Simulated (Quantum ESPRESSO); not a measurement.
# LiRh under changes of volume

One of the cells (13.179 Å³/atom); the others are scaled copies at fixed shape and fractional positions:

```
Rh Li
1.0
     2.65230    0.00000    0.00000
    -1.32615    2.29696    0.00000
     0.00000    0.00000    4.32660
Rh Li
1 1
Direct
  0.66667 0.33333 0.00000
  0.00000 0.00000 0.50000
```

The cell comes from a database or a generator and needn't be the stable form of this composition.

* Program: Quantum ESPRESSO 7.5
* Functional: PBEsol
* Potentials or basis: PseudoDojo 0.4.1 SR PBEsol standard
* Cutoff: 1197 eV
* Density cutoff: 4789 eV
* k mesh: 11 × 11 × 6
* Occupations: fermi-dirac, width 0.05 eV
* Spin: no spin polarisation

```tsv
volume (Å³/atom)	energy over the lowest point (meV/atom)	pressure (GPa)
12.389	?	?
12.652	1.98	2.6
12.916	0.00	-0.2
13.179	2.35	-2.6
13.443	8.54	-4.8
13.707	18.15	-6.8
13.970	30.79	-8.5
```

Task: What does the run at 12.389 Å³/atom give?

Result: Energy over the lowest point 8.82 meV/atom; pressure 5.7 GPa.

Worked out: A Birch-Murnaghan fit of order 3 (a polynomial in V^(-2/3)) to the other rows has its minimum at 12.90 Å³/atom with B0 = V·E''(V) = 129 GPa and B' = 4.7 at fixed shape and positions, which overstates the stiffness. It gives 8.77 meV/atom at 12.389 Å³/atom, against the run's 8.82, and -dE/dV = 5.7 GPa, against 5.7.

Energies are extrapolated to zero smearing.

Run times: 7 timed runs behind this (PBEsol single point; inputs of 2 atoms) took 25 to 29 s of wall time each (median 27 s), on one thread of Arm Neoverse V1. Launch command: `OMP_NUM_THREADS=1 pw.x -in pw.in > pw.out`. The hosts were shared, so the times are rough.
